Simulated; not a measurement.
# CoGe (P2_13): scan of one input key

Wanted for CoGe (P2_13): a scan of one input key.

All numbers are computed with an electronic-structure code, driven from Python. Level of theory: DFT PBEsol+D3(BJ) with three-body term, plane waves, PAW.

## 1. Starting point

It takes space group P2_13 (No. 198, cubic). Conventional cell: a = 4.579 Å, b = 4.579 Å, c = 4.579 Å, α = 90.00°, β = 90.00°, γ = 90.00°. Co (site symmetry 3) is surrounded by 7 Ge at 2.36 to 2.57 Å. Ge (site symmetry 3) has 7 Co at 2.36 to 2.57 Å as nearest neighbours.

No structure file is read: the coordinates are typed or built in the script.

## 2. The code

coge_edit.py

```python
"""Keys set on an Input object, for CoGe."""

import dft as az
from pymatgen.core import Lattice, Structure
from pymatgen.io.ase import AseAtomsAdaptor


def main() -> None:
    pmg_structure = Structure(
        Lattice([(4.57947466, 0.0, 0.0), (0.0, 4.57947466, 0.0), (0.0, 0.0, 4.57947466)]),
        ["Co", "Co", "Co", "Co", "Ge", "Ge", "Ge", "Ge"],
        [
            (0.13683062, 0.13683062, 0.13683062),
            (0.36316938, 0.86316938, 0.63683062),
            (0.63683062, 0.36316938, 0.86316938),
            (0.86316938, 0.63683062, 0.36316938),
            (0.83980821, 0.83980821, 0.83980821),
            (0.66019179, 0.16019179, 0.33980821),
            (0.33980821, 0.66019179, 0.16019179),
            (0.16019179, 0.33980821, 0.66019179),
        ],
    )
    system = az.Crystal.from_ase(AseAtomsAdaptor.get_atoms(pmg_structure)).moments(Co=1.8)

    model = (
        system.calculation()
        .functional("pbesol", dispersion="d3bjatm")
        .pseudopotentials("paw")
        .kpoints(6, 6, 6)
        .occupations("Fermi-Dirac", width=0.1)
        .spin("collinear")
        .band_table()
    )
    typed = model.input()
    rows = []
    for value in [2, 5, 10]:
        edited = typed.set(az.key.scf.mixing.ndim, value)
        data = az.Session.from_dict(edited).plan().execute().report
        rows.append((value, data["free_energy_ev"], data["n_iterations"], len(data["eigenvalues_ev"][0]) if "eigenvalues_ev" in data else 0))
    print("       history            F eV      iterations    bands listed")
    for row in rows:
        print(f"{str(row[0]):>14s}  {row[1]:14.5f}  {row[2]:14d}  {row[3]:14d}")


if __name__ == "__main__":
    main()
```

## 3. What the engine is handed

The package turns the script's settings into the engine's input (first run):

```yaml
crystal:
  lattice:
    - [4.57947466, 0.0, 0.0]
    - [0.0, 4.57947466, 0.0]
    - [0.0, 0.0, 4.57947466]
  atoms:
    - { symbol: Co, position: [0.13683062, 0.13683062, 0.13683062] }
    - { symbol: Co, position: [0.36316938, 0.86316938, 0.63683062] }
    - { symbol: Co, position: [0.63683062, 0.36316938, 0.86316938] }
    - { symbol: Co, position: [0.86316938, 0.63683062, 0.36316938] }
    - { symbol: Ge, position: [0.83980821, 0.83980821, 0.83980821] }
    - { symbol: Ge, position: [0.66019179, 0.16019179, 0.33980821] }
    - { symbol: Ge, position: [0.33980821, 0.66019179, 0.16019179] }
    - { symbol: Ge, position: [0.16019179, 0.33980821, 0.66019179] }
kpoints:
  mp_grid:
    grid: [6, 6, 6]
hamiltonian:
  xc: pbesol
  dispersion: d3bjatm
  pseudopotentials:
    kind: paw
magnetization:
  spin_polarized: true
  per_species:
    Co: 1.8
scf:
  occupations:
    method: fermi_dirac
    width: 0.1
  mixing:
    ndim: 2
output:
  eigenvalues: true
```

## 4. Launch

Command:

```
$ python coge_edit.py
```

The log of the run:

```text
DeckWarning: basis.ecutwfc = 420 eV, auto-derived from the records' recommended cutoffs: set by Co (normal level)
RunWarning: the starting moments were not kept: the SCF closed with an absolute magnetisation of 1.5e-5 μB, where they sum to 7.2 μB in size (4 sites). That is at most 0.1 of that sum. Measured as dr2_m measures the in/out step, that magnetisation stands [...]
       history            F eV      iterations    bands listed
             2    -37391.41754              18              79
             5    -37391.41754              13              79
            10    -37391.41754              13              79
```

(Warnings from the package without file and line, shortened, repeats left out.)

Run time: 2.6 min. Hardware: 1 thread of Intel Xeon Platinum 8175M at 2.50GHz (Skylake/Cascade Lake), shared host; peak memory 0.7 GiB.

## 5. Inputs of later runs

The engine's inputs for the other runs:

Run 2, against run 1:

```diff
@@ -32 +32 @@
-    ndim: 2
+    ndim: 5
```

Run 3, against run 1:

```diff
@@ -32 +32 @@
-    ndim: 2
+    ndim: 10
```

## 6. Run by run

One row for each of the 3 runs:

```tsv
run	scf.mixing.ndim	energy from run 3 (meV/atom)	SCF cycles	CPU time (s)
1	2	0.00	18	60
2	5	0.00	13	46
3	10	0.00	13	45
```

Energies are free energies F = E - TS of the smeared occupations. 

## 7. What came out

| quantity | value |
| --- | --- |
| runs compared | 3 |
| last run but one, from the last | +0.00 meV/atom |
| within 5 meV/atom of the last run from | 2 |

What this shows: This key steers the way to self-consistency, not the converged energy. What to keep in mind:
- The SCF didn't keep the moments it started from (some shrank, vanished or turned); what is printed is the state reached.
- The mesh is modest for a metal, so energies can be off by several to tens of meV an atom and pressures by half a GPa or more; differences at equal mesh fare better.
- The structure comes from a database of computed cells and needn't be a stable or known phase. The starting moments were not kept in at least one run, so it stands on a weaker or other magnetic state than the one typed.
